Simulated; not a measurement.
# LaIr3: structure and electronic properties

This session takes LaIr3 and sets out to find the equilibrium cell and see whether it has a gap, which orbitals make up the states near it and how charge is shared.

Method: DFT r2SCAN, scalar-relativistic, plane waves, PAW.

## 1. The system as given

It takes space group R-3m (No. 166, trigonal). The conventional cell has a = 5.393 Å, b = 5.393 Å, c = 26.583 Å, α = 90.00°, β = 90.00°, γ = 120.00°. Around La (site symmetry 3m) lie 12 Ir at 3.13 to 3.41 Å and 3 La at 3.43 Å. Around La (site symmetry -3m) lie 18 Ir at 3.11 to 3.44 Å. Ir (site symmetry m) is surrounded by 7 Ir at 2.61 to 2.77 Å. Ir (site symmetry 3m) has 6 Ir at 2.61 to 2.67 Å as nearest neighbours. Around Ir (site symmetry -3m) lie 6 Ir at 2.77 Å.

Coordinates:

```cif
data_structure
_symmetry_space_group_name_H-M 'P 1'
_symmetry_Int_Tables_number 1
_cell_length_a 9.3922
_cell_length_b 9.3922
_cell_length_c 9.3922
_cell_angle_alpha 33.371
_cell_angle_beta 33.371
_cell_angle_gamma 33.371
_cell_volume 223.21
loop_
_atom_site_label
_atom_site_type_symbol
_atom_site_fract_x
_atom_site_fract_y
_atom_site_fract_z
_atom_site_occupancy
La1 La 0.13957 0.13957 0.13957 1
La2 La 0.86043 0.86043 0.86043 1
La3 La 0.00000 0.00000 0.00000 1
Ir1 Ir 0.57746 0.08526 0.57746 1
Ir2 Ir 0.08526 0.57746 0.57746 1
Ir3 Ir 0.57746 0.57746 0.08526 1
Ir4 Ir 0.42254 0.91474 0.42254 1
Ir5 Ir 0.91474 0.42254 0.42254 1
Ir6 Ir 0.42254 0.42254 0.91474 1
Ir7 Ir 0.33131 0.33131 0.33131 1
Ir8 Ir 0.66869 0.66869 0.66869 1
Ir9 Ir 0.50000 0.50000 0.50000 1
```

Source of the structure: the Materials Project (structure only).

## 2. Probe: one point at the start

Input file input.yaml:

```yaml
crystal:
  lattice:
    - [2.6966255674, 1.5568974972, 8.8609897248]
    - [-2.6966255674, 1.5568974972, 8.8609897248]
    - [0.0, -3.1137949945, 8.8609897248]
  atoms:
    - { symbol: La, position: [0.13956789, 0.13956789, 0.13956789] }
    - { symbol: La, position: [0.86043211, 0.86043211, 0.86043211] }
    - { symbol: La, position: [0.0, 0.0, 0.0] }
    - { symbol: Ir, position: [0.57745846, 0.08526203, 0.57745846] }
    - { symbol: Ir, position: [0.08526203, 0.57745846, 0.57745846] }
    - { symbol: Ir, position: [0.57745846, 0.57745846, 0.08526203] }
    - { symbol: Ir, position: [0.42254154, 0.91473797, 0.42254154] }
    - { symbol: Ir, position: [0.91473797, 0.42254154, 0.42254154] }
    - { symbol: Ir, position: [0.42254154, 0.42254154, 0.91473797] }
    - { symbol: Ir, position: [0.33130742, 0.33130742, 0.33130742] }
    - { symbol: Ir, position: [0.66869258, 0.66869258, 0.66869258] }
    - { symbol: Ir, position: [0.5, 0.5, 0.5] }
basis:
  ecutwfc: 500
kpoints:
  mp_grid: { grid: [6, 6, 6] }
hamiltonian:
  xc: r2scan
scf:
  occupations: { method: gaussian, width: 0.1 }
output:
  forces: true
  stress: true
  eigenvalues: true
```

Started as:

```sh
dft run input.yaml --threads 4 --pin off --max-ram 10240MiB --backend cpu --events-out ev --progress --plain --runs-dir out
```

The program printed, shortened:

```text
Warning: RAYON_NUM_THREADS=4 ignored (pool sized by the plan → 4); use --threads N
[...]
Pseudopotentials: kind: paw
Pseudopotential: La, paw, valence charge 11, recommended cutoff 500 eV (meta_gga), La.paw
Pseudopotential: Ir, paw, valence charge 17, recommended cutoff 500 eV (meta_gga), Ir.paw
Functional definition: r2SCAN
[...]
Crystal: 12 atoms, lattice volume = 223.210 Å³
Basis set: ecut = 500 eV, 5583 PW (Γ), FFT grids on a1−a3, a2−a3, a3, exchange–correlation on 160×160×288 points (64 copies of the dense FFT grid, shifted against one another)
Bands: 112, of which v1, the nominal top of the filled ones, is band 93 counted from 1 (92 counted from 0)
Symmetry: 12 space group operations
Space group: R-3m (ITA 166), of the structure as read, at distance tolerance 6.1e-5 Å
k-points: 32 of 216
[...]
SCF iter   1: F=—  HF=-126339.370377 eV  |F-HF|=—  |Δ(HF+E_count)|=         —  Δρ=1.96e-2  dr2=1.93e0  dr2_τ=4.85e-1  ethr=1.77e-3  ⟨swp⟩=8.5  Hψ=14236  notcnv=0  defer=32
[...]
SCF iter  10: F=-126339.532515 eV  HF=-126339.532515 eV  |F-HF|=1.65e-8  |Δ(HF+E_count)|=   4.26e-8  Δρ=3.21e-6  dr2=5.16e-8  dr2_τ=2.65e-9  ethr=5.38e-11  ⟨swp⟩=12.2  Hψ=18208  notcnv=0
[...]
SCF converged after 10 iterations
Free energy (F): -126339.532515 eV
[...]
E sigma→0 (E₀):  -126339.508531 eV
Entropy (-TS):   -0.047968 eV (-3.997 meV/atom)
Fermi energy:    19.534358 eV
[...]
--- Forces (eV/Å), atoms counted from 1 ---
  atom   1  La     0.00000000     0.00000000    -0.02114353
  atom   2  La     0.00000000    -0.00000000     0.02114353
  atom   3  La     0.00000000     0.00000000     0.00000000
  atom   4  Ir    -0.02089316     0.01206267    -0.05808324
  atom   5  Ir     0.02089316     0.01206267    -0.05808324
  atom   6  Ir     0.00000000    -0.02412534    -0.05808324
  atom   7  Ir     0.02089316    -0.01206267     0.05808324
  atom   8  Ir    -0.02089316    -0.01206267     0.05808324
[...]
--- Stress (GPa, compression-positive) ---
       -0.703691       0.000000       0.000000
        0.000000      -0.703691       0.000000
       -0.000000       0.000000      -0.831927
  P = ⅓ Tr σ = -0.7464 GPa (-7.464 kbar)
--- Band table (eV; the first three rows and the last of 32) ---
[...]
```

Run time: 24 s. Hardware: 4 threads of Arm Neoverse V2, shared host; peak memory 1.8 GiB.

Read-out: pressure -0.7 GPa, largest force 0.06 eV/Å, gap on this mesh none (metal). By this gap the next run takes a mesh of 9×9×9.

## 3. Relaxing cell and atoms

Edit input.yaml of step 2 so:

```diff
@@ -21,3 +21,3 @@
 kpoints:
-  mp_grid: { grid: [6, 6, 6] }
+  mp_grid: { grid: [9, 9, 9] }
 hamiltonian:
@@ -30 +30,10 @@
   eigenvalues: true
+  write_density: true
+  write_potential: true
+  elf: true
+  volumetric_format: npy
+relax:
+  adjacent_minimum: "off"
+  f_tol: 0.005
+  max_steps: 80
+  cell: { stress_tol: 0.05 }
```

Started as:

```sh
dft run input.yaml --threads 4 --pin off --max-ram 10240MiB --backend cpu --events-out ev --progress --plain --runs-dir out
```

The program printed:

```text
Warning: RAYON_NUM_THREADS=4 ignored (pool sized by the plan → 4); use --threads N
basis.fft_grid_basis auto: the FFT boxes are laid along the combinations [[1, -1, 0], [0, 1, 0], [0, -1, 1]] of the cell's own vectors, 5.393, 9.392 and 5.393 Å long. The dense box has 40×72×40 points. Along the cell's own vectors, as sized, it would have 72×72×72, 3.24 times as many. Of the 12 symmetry operations that the crystal satisfies within crystal.symmetry.tolerance (time reversal apart; of a slab, those that keep its plane) the dense box along the cell's own vectors carries 12, and the one as laid loses 8 of those. basis.fft_grid_basis: typed keeps the cell's own vectors: state it where this run's energies or levels are differenced outside the engine with another run's, or held beside a run that keeps those vectors. Those combinations have planes normal to reciprocal vector 3, as the cell's own vectors have. Each planar average written beside output.write_density, output.write_potential has a row for each plane of the box: 40. The volumetric files lie along those combinations, not along the cell's own vectors: a cube or XSF file states them, and fields.json those of NumPy files.
Engine: dft, aarch64-unknown-linux-gnu
[... 4 set-up lines as earlier in the session ...]
  parameter k0 = 0.174
  parameter k1 = 0.065
  parameter a1 = 4.9479
  exchange = r2scan_x(k0 = k0, k1 = k1, a1 = a1)
  correlation = r2scan_c
Crystal: 12 atoms, lattice volume = 223.210 Å³
Basis set: ecut = 500 eV, 5583 PW (Γ), FFT grids on a1−a2, a2, −a2+a3, exchange–correlation on 160×288×160 points (64 copies of the dense FFT grid, shifted against one another)
Bands: 112, of which v1, the nominal top of the filled ones, is band 93 counted from 1 (92 counted from 0)
[... 2 set-up lines as earlier in the session ...]
k-points: 85 of 729
Non-local potential: La, projectors of the file, l = 0: 3, l = 1: 2, l = 2: 2, l = 3: 3
Non-local potential: Ir, projectors of the file, l = 0: 3, l = 1: 2, l = 2: 2, l = 3: 1
PAW form: soft (Blöchl's): semilocal exchange-correlation on the pseudo side does not see the compensation charge
PAW frozen core: La, regenerated for the run's functional (the file was generated under x = pbe(κ = 0.804, μ = 0.2195149727645171), c = pbe(β = 0.06672455060314922))
PAW frozen core: Ir, regenerated for the run's functional (the file was generated under x = pbe(κ = 0.804, μ = 0.2195149727645171), c = pbe(β = 0.06672455060314922))
PAW one-centre angular grid: La, 974 points (default); XC on 160 Gauss nodes
PAW one-centre angular grid: Ir, 590 points (default); XC on 160 Gauss nodes
Initial density: superposition of atomic densities (neutral atoms: chi_scale 0, normalization atom), corrected by the library's trained network
Initial wavefunctions: pseudopotential atomic-orbital guess
Functional: x = r2scan, c = r2scan; τ floored in thin density (d = 2e-4 eV/Å³)
SCF iter   1: F=—  HF=-126339.374845 eV  |F-HF|=—  |Δ(HF+E_count)|=         —  Δρ=1.95e-2  dr2=1.87e0  dr2_τ=4.82e-1  ethr=1.77e-3  ⟨swp⟩=8.6  Hψ=38018  notcnv=0  defer=75
preconditioner: auto → Kerker (q_TF=auto, 2.647 Å⁻¹)  [metal: Δε(μ)=0.010 eV  Ē_g=7.731 eV  σ=0.100 eV  W_gap=0.06  n_scr=60 (ndim 8)  ℏωp=25.8 eV  f_vac=0.000  D(μ)=9.74/eV (n_scr^D=90)]
SCF iter   2: F=—  HF=-126339.562704 eV  |F-HF|=—  |Δ(HF+E_count)|=   1.88e-1  Δρ=8.34e-3  dr2=3.20e-1  dr2_τ=3.89e-2  ethr=1.01e-3  ⟨swp⟩=2.8  Hψ=11726  notcnv=0  defer=996
SCF iter   3: F=—  HF=-126339.543928 eV  |F-HF|=—  |Δ(HF+E_count)|=   1.88e-2  Δρ=4.12e-3  dr2=8.31e-2  dr2_τ=1.44e-2  ethr=1.72e-4  ⟨swp⟩=2.5  Hψ=12065  notcnv=0  defer=998
SCF iter   4: F=—  HF=-126339.539936 eV  |F-HF|=—  |Δ(HF+E_count)|=   3.99e-3  Δρ=2.06e-3  dr2=1.97e-2  dr2_τ=2.70e-3  ethr=4.47e-5  ⟨swp⟩=2.0  Hψ=12244  notcnv=0  defer=998
SCF iter   5: F=—  HF=-126339.538589 eV  |F-HF|=—  |Δ(HF+E_count)|=   1.35e-3  Δρ=6.71e-4  dr2=2.41e-3  dr2_τ=9.55e-5  ethr=1.06e-5  ⟨swp⟩=2.5  Hψ=12550  notcnv=0  defer=998
SCF iter   6: F=—  HF=-126339.538563 eV  |F-HF|=—  |Δ(HF+E_count)|=   2.66e-5  Δρ=5.56e-4  dr2=1.59e-3  dr2_τ=2.57e-4  ethr=1.30e-6  ⟨swp⟩=2.0  Hψ=13560  notcnv=0  defer=998
SCF iter   7: F=—  HF=-126339.538430 eV  |F-HF|=—  |Δ(HF+E_count)|=   1.33e-4  Δρ=1.20e-4  dr2=5.75e-5  dr2_τ=3.26e-6  ethr=8.56e-7  ⟨swp⟩=2.0  Hψ=11425  notcnv=0  defer=998
SCF iter   8: F=—  HF=-126339.538351 eV  |F-HF|=—  |Δ(HF+E_count)|=   7.91e-5  Δρ=4.51e-5  dr2=9.46e-6  dr2_τ=5.12e-7  ethr=3.09e-8  ⟨swp⟩=2.0  Hψ=14340  notcnv=0  defer=1005
SCF iter   9: F=—  HF=-126339.538351 eV  |F-HF|=—  |Δ(HF+E_count)|=   4.72e-7  Δρ=1.05e-5  dr2=6.41e-7  dr2_τ=3.45e-8  ethr=5.08e-9  ⟨swp⟩=2.0  Hψ=13298  notcnv=0  defer=1005
SCF iter  10: F=-126339.538351 eV  HF=-126339.538351 eV  |F-HF|=1.29e-8  |Δ(HF+E_count)|=   3.75e-8  Δρ=3.02e-6  dr2=4.48e-8  dr2_τ=2.47e-9  ethr=5.38e-11  ⟨swp⟩=17.3  Hψ=75783  notcnv=0
SCF 1 converged in 10 iterations: F = -126339.538351 eV  dr2 = 4.48e-8
relax step   1: F+E_penalty+E_count = -126339.53835066 eV  Δ(F+E_penalty+E_count) = +0.000e0 eV  max|allowed force component| = 5.099e-2 eV/Å  Δτ_max = 0.0000 Å  P = -0.745 GPa  Ω = 223.210 Å³  (10 SCF iters, dr2 threshold 1.00e-7 eV, accepted)
[... 14 lines left out ...]
relax step   2: F+E_penalty+E_count = -126339.53390017 eV  Δ(F+E_penalty+E_count) = +4.450e-3 eV  max|allowed force component| = 5.497e-2 eV/Å  Δτ_max = 0.0055 Å  P = +1.567 GPa  Ω = 220.911 Å³  energy of the carried Pulay correction = +1.276e-3 eV  (7 SCF iters, dr2 threshold 1.20e-6 eV, rejected (line search))
[... 14 lines left out ...]
relax step   3: F+E_penalty+E_count = -126339.54103366 eV  Δ(F+E_penalty+E_count) = -2.683e-3 eV  max|allowed force component| = 1.027e-2 eV/Å  Δτ_max = 0.0027 Å  P = -0.001 GPa  Ω = 222.474 Å³  energy of the carried Pulay correction = +4.074e-4 eV  (10 SCF iters, accepted)
[... 11 lines left out ...]
relax step   4: F+E_penalty+E_count = -126339.54104188 eV  Δ(F+E_penalty+E_count) = -8.220e-6 eV  max|allowed force component| = 7.685e-4 eV/Å  Δτ_max = 0.0006 Å  P = +0.000 GPa  Ω = 222.477 Å³  energy of the carried Pulay correction = +4.056e-4 eV  (7 SCF iters, dr2 threshold 6.59e-9 eV, accepted)
[... 9 lines left out ...]
relax step   5: F+E_penalty+E_count = -126339.54063848 eV  Δ(F+E_penalty+E_count) = +4.034e-4 eV  max|allowed force component| = 7.819e-4 eV/Å  Δτ_max = 0.0000 Å  P = -0.001 GPa  Ω = 222.477 Å³  stress off target by 2.26e-3 GPa  SCF on the basis re-selected at this cell (its energy is not comparable with the rows above)  (5 SCF iters)
basis re-selected at this cell: Δ(F+E_penalty+E_count) = +4.034e-4 eV, ΔP = -0.001 GPa vs the last step (what re-selecting the basis moved, of the pressure what is left beyond the Pulay correction that the steps carried, after the strain that the cell walked since its last selection, with what the two solves' SCF thresholds leave and, on support functions, any second-order correction that the steps lacked; it is no measure of the basis error at this ecutwfc). This SCF's stress stands 2.26e-3 GPa from its target on what of the cell is left free (relax.cell.stress_tol is 5.00e-2 GPa) and its largest allowed force component is 7.82e-4 eV/Å (relax.f_tol is 5.00e-3 eV/Å): within both
SCF converged after 5 iterations
Free energy (F): -126339.540638 eV
Harris-Foulkes:  -126339.540638 eV  (|F-HF|=5.82e-11)
Internal energy: -126339.491746 eV  (E = F + TS)
E sigma→0 (E₀):  -126339.516192 eV
Entropy (-TS):   -0.048893 eV (-4.074 meV/atom)
Fermi energy:    19.617629 eV
--- Per-component energies (eV) ---
  E_band       = -1529.994110
  E_kinetic    = 6191.568738
  E_local      = -15809.356301  (includes V_loc(G=0)·N_el)
  E_nonlocal   = 958.486625
  E_hartree    = 6377.565497
  E_xc         = -2697.026387
  E_vxc        = -3486.334133  (∫ρ·V_xc dr)
  E_paw        = -99564.311267  (= ΣΔE_a)
  E_vpaw       = -2351.788884  (= ΣTr[D̂ρ^β])
  E_aug_tail   = -0.000178  (compensation charges beyond the density's cutoff)
  E_vtau       = 212.299231  (kinetic-family band-sum trace: ∫τ·v_τ [+ j·A + Jᵃ·Aᵃ] dr)
  E_ewald      = -21793.771968
  E_core_change = -2.646505  (= ΣΔE_core)
  E_smearing   = -0.048893  (= −TS)
  E_closure    = -0.000000  (closes the sum)
  Σ components = -126339.540638   (vs F -126339.540638, Δ=0.00e0)
--- Forces (eV/Å), atoms counted from 1 ---
  atom   1  La    -0.00000000     0.00000000    -0.00046523
  atom   2  La     0.00000000    -0.00000000     0.00046523
  atom   3  La     0.00000000     0.00000000     0.00000000
  atom   4  Ir    -0.00024616     0.00014212     0.00050185
  atom   5  Ir     0.00024616     0.00014212     0.00050185
  atom   6  Ir     0.00000000    -0.00028425     0.00050185
  atom   7  Ir     0.00024616    -0.00014212    -0.00050185
  atom   8  Ir    -0.00024616    -0.00014212    -0.00050185
  atom   9  Ir    -0.00000000     0.00028425    -0.00050185
  atom  10  Ir    -0.00000000    -0.00000000     0.00078189
  atom  11  Ir     0.00000000     0.00000000    -0.00078189
  atom  12  Ir     0.00000000     0.00000000     0.00000000
  max |Σ_I F_I| component: 6.36e-18 eV/Å
--- Stress (GPa, compression-positive) ---
       -0.002257      -0.000000      -0.000000
       -0.000000      -0.002257      -0.000000
       -0.000000      -0.000000       0.001998
  P = ⅓ Tr σ = -0.0008 GPa (-0.008 kbar)
--- Band table (eV; the first three rows and the last of 85) ---
  k-point 0: bands = ["-74.3751", "-74.3651", "-74.3215", "-74.3215", "-74.3215", "-74.3215", "-74.2559", "-74.2514", "-73.9683", "-31.3114", "-31.2032", "-31.0521", "-30.7650", "-30.7650", "-30.7568", "-30.7568", "-30.6922", "-30.6922", "-30.6535", "-30.6514", "-30.5868", "-30.5868", "-30.5156", "-30.4080", "-30.4080", "-30.3835", "-30.3835", "-30.3335", "-30.3335", "-30.3126", "-30.3126", "-30.2821", "-30.2821", "-30.2814", "-30.1282", "-30.1282", "-13.4619", "-13.3217", "-13.1757", "2.7542", "2.7542", "2.8127", "3.0738", "3.2111", "3.2111", "3.5098", "3.5486", "3.5486", "10.4720", "12.0391", "13.0515", "13.1403", "13.8057", "13.8057", "13.8359", "14.0737", "14.0737", "14.7719", "14.7719", "14.8363", "15.1417", "15.1417", "15.4418", "15.6979", "15.6979", "15.7360", "15.9228", "15.9228", "16.2844", "17.0295", "17.0295", "17.3689", "17.4822", "17.4822", "17.7015", "17.7015", "17.9834", "18.0026", "18.0026", "18.0641", "18.3381", "18.3381", "18.6298", "18.6951", "18.6951", "18.8107", "19.0763", "19.0763", "19.2978", "19.2978", "19.5841", "19.5841", "20.2240", "20.2240", "20.2878", "20.3526", "20.4230", "20.8685", "20.8685", "21.1894", "21.1894", "21.8407", "21.8409", "22.2890", "22.2890", "22.3849", "22.3849", "22.3980", "22.7346", "22.7346", "22.8140", "22.8227"]
[... 3 lines left out ...]
--- Relaxed structure (4 steps of the walk, 3 accepted, 1 SCFs on fresh bases) ---
  F+E_penalty+E_count = -126339.54063848 eV   max|allowed force component| = 7.819e-4 eV/Å   (the final SCF, on the basis selected at the relaxed cell)
  cell:  # Å, volume = 222.4767 Å³
    - [2.693260911042347, 1.5549549119715422, 8.853951370359697]
    - [-2.693260911042347, 1.5549549119715422, 8.853951370359697]
    - [-5.083933675560963e-36, -3.109909823993045, 8.853951370350922]
  atoms:
    - { symbol: La, position: [0.1394850363255335, 0.1394850363255335, 0.13948503632553355] }
    - { symbol: La, position: [0.8605149636744663, 0.8605149636744663, 0.8605149636744666] }
    - { symbol: La, position: [3.748253282009983e-21, 4.167064583312668e-21, 4.320360158894865e-21] }
    - { symbol: Ir, position: [0.5773663608794599, 0.08510832610856128, 0.5773663608794599] }
    - { symbol: Ir, position: [0.08510832610856128, 0.5773663608794599, 0.5773663608794599] }
    - { symbol: Ir, position: [0.5773663608794598, 0.5773663608794598, 0.08510832610856123] }
    - { symbol: Ir, position: [0.42263363912054003, 0.9148916738914386, 0.4226336391205401] }
    - { symbol: Ir, position: [0.9148916738914386, 0.42263363912054003, 0.4226336391205401] }
    - { symbol: Ir, position: [0.4226336391205401, 0.4226336391205401, 0.9148916738914389] }
    - { symbol: Ir, position: [0.3314109395063977, 0.3314109395063977, 0.3314109395063979] }
    - { symbol: Ir, position: [0.668589060493602, 0.668589060493602, 0.6685890604936022] }
    - { symbol: Ir, position: [0.4999999999999999, 0.4999999999999999, 0.5] }
```

Run time: 6.4 min. Hardware: 4 threads of Arm Neoverse V2, shared host; peak memory 2.6 GiB.

Relaxation path:

| step | energy from step 1 (eV/cell) | largest force component (eV/Å) | pressure (GPa) | volume (Å³) |
| --- | --- | --- | --- | --- |
| 1 | 0.0000 | 0.0510 | -0.74 | 223.21 |
| 2 | 0.0045 | 0.0550 | 1.57 | 220.91 |
| 3 | -0.0027 | 0.0103 | 0.00 | 222.47 |
| 4 | -0.0027 | 0.0008 | 0.00 | 222.48 |
| 5 | -0.0023 | 0.0008 | 0.00 | 222.48 |

Step 1 is the start. Step 5 repeats the geometry before it on a plane-wave basis chosen anew for that cell, so its energy need not be comparable with the rows above. Step 2 was tried and not accepted.

Lengths and angles in the start's conventional setting:

|  | before | after | change |
| --- | --- | --- | --- |
| a (Å) | 5.393 | 5.387 | -0.1 % |
| b (Å) | 5.393 | 5.387 | -0.1 % |
| c (Å) | 26.583 | 26.562 | -0.1 % |
| volume (Å³/atom) | 18.60 | 18.54 | -0.3 % |
| shortest distance (Å) | 2.608 | 2.605 | -0.1 % |
| space group (0.01 Å) | R-3m | R-3m | same |

Forces and stress were held to the start's 12 operations: a distortion of lower symmetry was not tested.

Axes a, b and c in the maps are those of this run's conventional cell (a, b, c = 5.387, 5.387, 26.562 Å).

Density in a lattice plane of the grid's cell (edges 5.39 and 26.56 Å, at 0.000 of the third edge), which holds La and Ir.

Values in e/Å³, 12 rows by 6 columns:
```
0.12 0.13 1.43 8.91 1.43 0.13
1.47 0.48 0.13 0.20 0.13 0.48
0.32 1.07 1.27 0.27 1.27 1.07
8.93 1.42 0.16 0.22 0.16 1.42
0.37 1.34 1.30 0.25 1.29 1.34
8.93 1.50 0.13 0.09 0.13 1.50
0.37 1.34 1.29 0.25 1.30 1.34
8.93 1.42 0.16 0.22 0.16 1.42
0.32 1.07 1.27 0.27 1.27 1.07
1.47 0.48 0.13 0.20 0.13 0.48
0.12 0.13 1.43 8.91 1.43 0.13
1.35 1.09 0.16 0.25 0.16 1.09
```
Columns run along the first of these edges and rows up along the second, over one cell in 6 and 12 even steps from the bottom left corner. Atoms in the plane (fractional): La at (0.00, 0.14), La at (0.00, 0.86), La at (0.00, 0.00), Ir at (0.50, 0.08), Ir at (0.50, 0.92), Ir at (1.00, 0.33), Ir at (0.00, 0.67), Ir at (0.00, 0.50).

ELF in the same plane.

Ten even steps from ' ' (0.02) to '@' (0.80):
```
--  --++--  
@@::++%%++::
  @@::--::@@
..::--..--::
==--++==++--
++--::..::--
%%--::::::--
----++--++--
----==::==--
--++::  ::++
----==::==--
----++--++--
%%--::::::--
++--::..::--
==--++==++--
..::--..--::
  @@::--::@@
@@::++%%++::
--  --++--  
  @@..::..@@
```
Columns run along the first of these edges and rows up along the second, over one cell in 6 and 20 even steps from the bottom left corner. Atoms in the plane (fractional): La at (0.00, 0.14), La at (0.00, 0.86), La at (0.00, 0.00), Ir at (0.50, 0.08), Ir at (0.50, 0.92), Ir at (1.00, 0.33), Ir at (0.00, 0.67), Ir at (0.00, 0.50).

Both are smooth fields of the valence electrons: close to the nuclei they are not physical.

(Continued in part 2 of 2.)
